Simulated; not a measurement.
# BaTiO3: response to strain, part 2 of 2

Aim: deform BaTiO3 (equal xx and yy strain of -3 %) and compute stress, forces and field gradients with LAPW, PAW and all-electron datasets made for the crystal.

DFT PBE; a database cell (COD). «Crystal datasets» are all-electron PAW datasets made for this crystal. The steps go on from the part before.

## 5. All-electron PAW on datasets made for the crystal

input.yaml

```yaml
crystal:
  lattice:
    - [2.7428381128, 1.5835783227, 2.317731608]
    - [-2.7428381128, 1.5835783227, 2.317731608]
    - [0.0, -3.1671566455, 2.317731608]
  atoms:
    - { symbol: Ba, position: [0.0, 0.0, 0.0] }
    - { symbol: Ti, position: [0.514, 0.514, 0.514] }
    - { symbol: O, position: [0.4916, 0.4916, 0.9815] }
    - { symbol: O, position: [0.4916, 0.9815, 0.4916] }
    - { symbol: O, position: [0.9815, 0.4916, 0.4916] }
kpoints:
  mp_grid: { grid: [9, 9, 9] }
scf:
  occupations: { method: fermi_dirac, width: 0.05 }
hamiltonian:
  xc: pbe
  pseudopotentials: { kind: all_electron, datasets: crystal }
output:
  forces: true
  stress: true
  eigenvalues: true
  efg: { contact_densities: true }
```

Command:

```bash
$ dft run input.yaml --threads 2 --pin off --max-ram 6144MiB --backend cpu --events-out ev --progress --plain --runs-dir out
```

What it wrote:

```text
hamiltonian.pseudopotentials.datasets: crystal makes datasets for this crystal and solves the spheres of its atoms anew in each pass: cutoff 660.0 eV, the density's 2640.0 eV; for an error of 0.50 meV an atom under PBE, 2.5 meV for the cell; an energy difference from a run of another recipe may be off by several times the error for the cell, under r2SCAN by more, where some 0.1 meV an atom stays at smaller errors; O in spheres of 0.857 Å, 6 of its electrons in bands; Ti in spheres of 0.974 Å, 12 of its electrons in bands; Ba in spheres of 1.376 Å, 10 of its electrons in bands
Ba: output.efg is read without spin–orbit coupling, which moves field gradients at and beside such atoms by some per cent and up to a factor of two; PAW files take it under magnetization.noncollinear and magnetization.spin_orbit
Engine: dft
Pseudopotentials: kind: all_electron
Pseudopotential: Ba, paw, valence charge 10, recommended cutoff 660 eV (normal), Koelling and Harmon's equation, gaussian nucleus
Pseudopotential: Ti, paw, valence charge 12, recommended cutoff 660 eV (normal), Koelling and Harmon's equation, gaussian nucleus
Pseudopotential: O, paw, valence charge 6, recommended cutoff 660 eV (normal), Koelling and Harmon's equation, gaussian nucleus
Functional definition: PBE
  parameter kappa = 0.804
  parameter beta = 0.06672455060314922
  exchange = pbe_x(kappa = kappa, mu = beta*pi^2/3)
  correlation = pbe_c(beta = beta)
Crystal: 5 atoms, lattice volume = 60.402 Å³
Basis set: ecut = 660 eV, 2361 PW (Γ), exchange–correlation on 72×72×72 points (8 copies of the dense FFT grid, shifted against one another)
Bands: 25, of which v1, the nominal top of the filled ones, is band 20 counted from 1 (19 counted from 0)
Symmetry: 6 space group operations
Space group: R3m (ITA 160), of the structure as read, at distance tolerance 3.9e-5 Å
k-points: 85 of 729 (time reversal used)
Non-local potential: Ba, projectors of the file, l = 0: 2, l = 1: 2, l = 2: 2, l = 3: 2
Non-local potential: Ti, projectors of the file, l = 0: 2, l = 1: 2, l = 2: 2
Non-local potential: O, projectors of the file, l = 0: 1, l = 1: 1
PAW form: soft (Blöchl's): semilocal exchange-correlation on the pseudo side does not see the compensation charge
PAW one-centre angular grid: Ba, 194 points (default); XC on its mesh's 1851 points in the sphere
PAW one-centre angular grid: Ti, 590 points (default); XC on its mesh's 1837 points in the sphere
PAW one-centre angular grid: O, 110 points (default); XC on its mesh's 1893 points in the sphere
Initial density: superposition of atomic densities (neutral atoms: chi_scale 0, normalization atom)
Initial wavefunctions: pseudopotential atomic-orbital guess
Functional: x = pbe(κ = 0.804, μ = 0.2195149727645171), c = pbe(β = 0.06672455060314922)
iter 1 solved again at ethr=6.23e-2 eV; its pass at ethr=1.00e-1 eV (dr2=2.49e1 eV) is discarded
SCF iter   1: F=—  HF=-250764.592038 eV  |F-HF|=—  |Δ(HF+E_count)|=         —  Δρ=2.04e-1  dr2=2.52e1  ethr=6.23e-2  ⟨swp⟩=2.6  Hψ=10789  notcnv=0
preconditioner: auto → Resta (q_TF=auto, 2.547 Å⁻¹)  ε∞=3.6  [insulator: Δε(μ)=6.301 eV  Ē_g=18.342 eV  σ=0.050 eV  W_gap=1.00  n_scr=18 (ndim 8)  ℏωp=29.5 eV  f_vac=0.000  D(μ)=0.00/eV (n_scr^D=0)  ε∞_Penn≈3.6]
SCF iter   2: F=—  HF=-250759.086580 eV  |F-HF|=—  |Δ(HF+E_count)|=    5.51e0  Δρ=9.80e-2  dr2=3.72e0  ethr=6.23e-2  ⟨swp⟩=4.5  Hψ=5781  notcnv=0  defer=25
SCF iter   3: F=—  HF=-250758.599930 eV  |F-HF|=—  |Δ(HF+E_count)|=   4.87e-1  Δρ=3.02e-2  dr2=4.69e-1  ethr=9.31e-3  ⟨swp⟩=3.6  Hψ=4924  notcnv=0  defer=38
SCF iter   4: F=—  HF=-250758.589948 eV  |F-HF|=—  |Δ(HF+E_count)|=   9.98e-3  Δρ=2.21e-2  dr2=3.25e-1  ethr=1.17e-3  ⟨swp⟩=4.4  Hψ=5501  notcnv=0  defer=18
SCF iter   5: F=—  HF=-250758.545349 eV  |F-HF|=—  |Δ(HF+E_count)|=   4.46e-2  Δρ=8.25e-3  dr2=5.23e-2  ethr=8.13e-4  ⟨swp⟩=3.4  Hψ=5499  notcnv=0  defer=39
SCF iter   6: F=—  HF=-250758.538688 eV  |F-HF|=—  |Δ(HF+E_count)|=   6.66e-3  Δρ=3.24e-3  dr2=6.96e-3  ethr=1.31e-4  ⟨swp⟩=5.4  Hψ=5582  notcnv=0  defer=43
iter 7 solved again at ethr=1.28e-6 eV; its pass at ethr=1.74e-5 eV (dr2=5.11e-4 eV) is discarded
SCF iter   7: F=—  HF=-250758.538192 eV  |F-HF|=—  |Δ(HF+E_count)|=   4.96e-4  Δρ=8.26e-4  dr2=4.80e-4  ethr=1.28e-6  ⟨swp⟩=3.6  Hψ=9412  notcnv=0  defer=7
SCF iter   8: F=—  HF=-250758.538143 eV  |F-HF|=—  |Δ(HF+E_count)|=   4.86e-5  Δρ=3.50e-4  dr2=1.03e-4  ethr=1.20e-6  ⟨swp⟩=2.2  Hψ=3863  notcnv=0  defer=5
SCF iter   9: F=—  HF=-250758.538131 eV  |F-HF|=—  |Δ(HF+E_count)|=   1.20e-5  Δρ=1.73e-4  dr2=2.41e-5  ethr=2.56e-7  ⟨swp⟩=2.5  Hψ=3895  notcnv=0  defer=2
SCF iter  10: F=—  HF=-250758.538113 eV  |F-HF|=—  |Δ(HF+E_count)|=   1.78e-5  Δρ=2.60e-5  dr2=6.37e-7  ethr=6.02e-8  ⟨swp⟩=3.5  Hψ=4141  notcnv=0  defer=1
SCF iter  11: F=-250758.538114 eV  HF=-250758.538114 eV  |F-HF|=8.38e-9  |Δ(HF+E_count)|=   2.75e-7  Δρ=5.93e-6  dr2=1.30e-8  ethr=1.59e-9  ⟨swp⟩=4.3  Hψ=6635  notcnv=0  defer=1
SCF 1 converged in 11 iterations: F = -250758.538115 eV  dr2 = 1.30e-8
  Residual-converged pass: ⟨swp⟩=4.1  Hψ=5822  notcnv=0  max |occ|·‖R‖ = 6.6e-6 eV (tolerance 6.7e-6 eV)  dr2=1.32e-8  dr2_onsite=9.26e-9  max |Δocc| = 4.4e-16
SCF converged after 11 iterations
Free energy (F): -250758.538115 eV
Harris-Foulkes:  -250758.538115 eV  (|F-HF|=8.38e-9)
Internal energy: -250758.538115 eV  (E = F + TS)
E sigma→0 (E₀):  -250758.538115 eV
Past the cutoff: the bands carry plane waves up to 1.75 times it, of which those up to 1.5 times it add -0.000046 eV an atom, each by itself; the spheres take 0.000032 eV an atom off the energy for waves past 1.75 times it
By the cutoff:   a pressure is off by up to 0.005 GPa (1.2 times the spheres' own share and the shells' term, over an atom's volume, and 0.004 GPa: a bound that held against runs at twice the plane waves)
Past the cutoffs: a stress includes 0.0008 GPa for waves and charges beyond them, in addition to the slope of what the spheres take
In the spheres:  the bands' charges fall short by 5.9e-7 e at most (sound up to 1e-3)
Fermi energy:    14.484376 eV
--- Per-component energies (eV) ---
  The terms above E_closure are by the made datasets' own strengths, without shells solved beside the bands.
--- Forces (eV/Å), atoms counted from 1 ---
  atom   1  Ba     0.00000000    -0.00000000     0.07363874
  atom   2  Ti     0.00000000     0.00000000    -0.68422489
  atom   3  O     -0.00000000    -0.68442092     0.20352690
  atom   4  O     -0.59272590     0.34221046     0.20352690
  atom   5  O      0.59272590     0.34221046     0.20352690
  max |Σ_I F_I| component: 5.44e-6 eV/Å
--- Stress (GPa, compression-positive) ---
       20.676406      -0.000000      -0.000000
       -0.000000      20.676406       0.000000
       -0.000000       0.000000      11.909330
  P = ⅓ Tr σ = 17.7540 GPa (177.540 kbar)
--- PAW observables at the nuclei: V_zz in 10²¹ V/m², potentials from the cell's mean, atoms counted from 1 ---
  atom   1  Ba V_zz =    +3.250508   η = 0.0000   by run symmetry: allowed
            electrostatic potential = -9629.112696 V   contact ρ = 2065098.472488 e/Å³
  atom   2  Ti V_zz =    +0.232240   η = 0.0000   by run symmetry: allowed
            electrostatic potential = -2531.703842 V   contact ρ = 56840.223051 e/Å³
  atom   3  O  V_zz =    +1.631777   η = 0.0276   by run symmetry: allowed
            electrostatic potential = -629.222930 V   contact ρ = 2157.891112 e/Å³
  atom   4  O  V_zz =    +1.631777   η = 0.0276   by run symmetry: allowed
            electrostatic potential = -629.222930 V   contact ρ = 2157.891099 e/Å³
  atom   5  O  V_zz =    +1.631777   η = 0.0276   by run symmetry: allowed
            electrostatic potential = -629.222930 V   contact ρ = 2157.891099 e/Å³
--- Band table (eV; the first three rows and the last of 85) ---
  k-point 0: bands = ["-42.7317", "-19.0646", "-19.0646", "-19.0301", "-11.2960", "-3.6907", "-3.0663", "-3.0663", "3.4600", "3.4600", "3.5707", "10.9530", "11.1335", "11.1335", "11.7254", "11.7254", "12.0730", "12.6236", "12.9618", "12.9618", "15.7207", "15.7207"]
  k-point 1: bands = ["-42.7316", "-19.0706", "-19.0642", "-19.0324", "-11.2769", "-3.7064", "-3.0618", "-3.0529", "3.4820", "3.5163", "3.6028", "10.7922", "11.0220", "11.0808", "11.5934", "11.5978", "11.9782", "12.4312", "12.8886", "12.9006", "15.7524", "15.9352"]
  k-point 2: bands = ["-42.7311", "-19.0887", "-19.0633", "-19.0351", "-11.2278", "-3.7931", "-3.0505", "-2.9635", "3.5390", "3.6171", "3.7261", "10.2386", "10.8549", "10.9006", "11.3502", "11.3613", "11.7646", "12.0521", "12.6323", "12.7525", "15.8226", "16.4487"]
  k-point 84: bands = ["-42.7276", "-19.1251", "-19.1249", "-19.0947", "-10.9484", "-2.8450", "-2.7818", "-2.7423", "2.6634", "2.6902", "2.7612", "8.8540", "9.4119", "9.4290", "10.7634", "10.8694", "10.9602", "13.0546", "13.1041", "13.1523", "17.9684", "18.0437"]
```

It took 45 s on 2 threads of Intel Xeon Platinum 8488C (Sapphire Rapids), shared host; peak memory 1.8 GiB.

Read from it: pressure 17.75 GPa; gap on the k mesh 2.57 eV (an odd mesh misses the zone boundary); largest force 0.714 eV/Å; Vzz Ba1 3.25 (η = 0.00), Ti2 0.23 (η = 0.00), O3 1.63 (η = 0.03) (10²¹ V/m²).

## 6. Side by side

Stress (GPa, compression positive):

| method | xx | yy | zz | yz | xz | xy |
| --- | --- | --- | --- | --- | --- | --- |
| LAPW | 20.68 | 20.68 | 11.91 | 0.00 | 0.00 | 0.00 |
| PAW | 20.71 | 20.71 | 11.94 | 0.00 | 0.00 | 0.00 |
| crystal datasets | 20.68 | 20.68 | 11.91 | 0.00 | 0.00 | 0.00 |

Forces (eV/Å):

| atom | LAPW x | LAPW y | LAPW z | PAW x | PAW y | PAW z | crystal datasets x | crystal datasets y | crystal datasets z |
| --- | --- | --- | --- | --- | --- | --- | --- | --- | --- |
| Ba1 | 0.000 | 0.000 | 0.074 | 0.000 | 0.000 | 0.074 | 0.000 | 0.000 | 0.074 |
| Ti2 | 0.000 | 0.000 | -0.684 | 0.000 | 0.000 | -0.691 | 0.000 | 0.000 | -0.684 |
| O3 | 0.000 | -0.684 | 0.203 | 0.000 | -0.688 | 0.206 | 0.000 | -0.684 | 0.204 |
| O4 | -0.592 | 0.342 | 0.203 | -0.595 | 0.344 | 0.206 | -0.593 | 0.342 | 0.204 |
| O5 | 0.592 | 0.342 | 0.203 | 0.595 | 0.344 | 0.206 | 0.593 | 0.342 | 0.204 |

```
          method  pressure (GPa)  gap on the k mesh (eV)  largest force (eV/Å)  Vzz Ba1 (10²¹ V/m²)  Vzz Ti2 (10²¹ V/m²)  Vzz O3 (10²¹ V/m²)  SCF cycles, all passes
            LAPW           17.75                    2.57                 0.714                    –                    –                   –                      10
             PAW           17.78                    2.57                 0.718                 3.24                 0.22                1.69                       6
crystal datasets           17.75                    2.57                 0.714                 3.25                 0.23                1.63                      11
```

## 7. What came out

The summary covers parts 1 to 2.

| quantity | value |
| --- | --- |
| pressure | LAPW 17.75, PAW 17.78, crystal datasets 17.75 GPa |
| largest shear or deviatoric stress (LAPW) | 5.84 GPa |

**Reading.** The largest part of the stress beyond the pressure is 5.84 GPa in size, in the zz component; the atoms are carried along and not relaxed. No run of the undeformed cell stands beside it, so the pressure holds what the given cell had before the change. PAW: stress within 0.03 GPa of LAPW, forces within 7 meV/Å. Crystal datasets: stress within 0.01 GPa of LAPW, forces within 1 meV/Å. Spin-orbit coupling is left out, though the cell holds Ba; in elements this heavy it can shift bands and gaps by tenths of an eV.

The gaps are Kohn-Sham values of a semilocal functional, not quasiparticle or optical gaps. Such gaps usually fall short of the measured ones.
